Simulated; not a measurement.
## K2CuF4 under changes of volume

One of the cells (15.638 Å³/atom); the others are scaled copies at fixed shape and fractional positions:

```
Cu K F
1.0
    -2.07350    2.07350    6.36500
     2.07350   -2.07350    6.36500
     2.07350    2.07350   -6.36500
Cu K F
1 2 4
Direct
  0.00000 0.00000 0.00000
  0.64310 0.64310 0.00000
  0.35690 0.35690 0.00000
  0.84770 0.84770 0.00000
  0.15230 0.15230 0.00000
  0.50000 0.00000 0.50000
  0.00000 0.50000 0.50000
```

- Program: an electronic-structure code
- Functional: PBE
- Potentials or basis: built-in PAW
- Cutoff: 420 eV (not typed: the program's choice for these potentials)
- k mesh: 9 × 9 × 9
- Occupations: fermi-dirac, width 0.05 eV
- Spin: no spin polarisation

```tsv
volume (Å³/atom)	energy over the lowest point (meV/atom)	pressure (GPa)	largest force (eV/Å)
14.699	23.33	5.9	0.782
15.012	13.39	4.3	0.623
15.325	6.40	2.9	0.476
15.638	2.02	1.6	0.342
15.950	0.00	0.5	0.218
16.263	0.08	-0.5	0.104
16.576	?	?	?
```

Problem. What does the run at 16.576 Å³/atom give?

Solution. Energy over the lowest point 2.00 meV/atom; pressure -1.4 GPa; largest force 0.098 eV/Å.

Worked out: A Birch-Murnaghan fit of order 3 (a polynomial in V^(-2/3)) to the other rows has its minimum at 16.09 Å³/atom with B0 = V·E''(V) = 53 GPa and B' = 4.6 at fixed shape and positions, which overstates the stiffness. It gives 2.04 meV/atom at 16.576 Å³/atom, against the run's 2.00, and -dE/dV = -1.5 GPa, against -1.4.

Energies are extrapolated to zero smearing.

Caveats: an odd number of electrons without spin polarisation forces a metal; a magnetic or distorted state may lie lower; the run has no spin polarisation.

Time and hardware: 7 timed runs behind this (PBE single point; inputs of 7 atoms) took 4.2 to 6.8 s of wall time each (median 4.4 s), on 4 threads of Arm Neoverse V2. Launch command: `dft run input.yaml --threads 4 --pin off --max-ram 11264MiB --backend cpu --events-out ev --progress --plain --runs-dir out`. The hosts were shared with other jobs. The program was a development build.
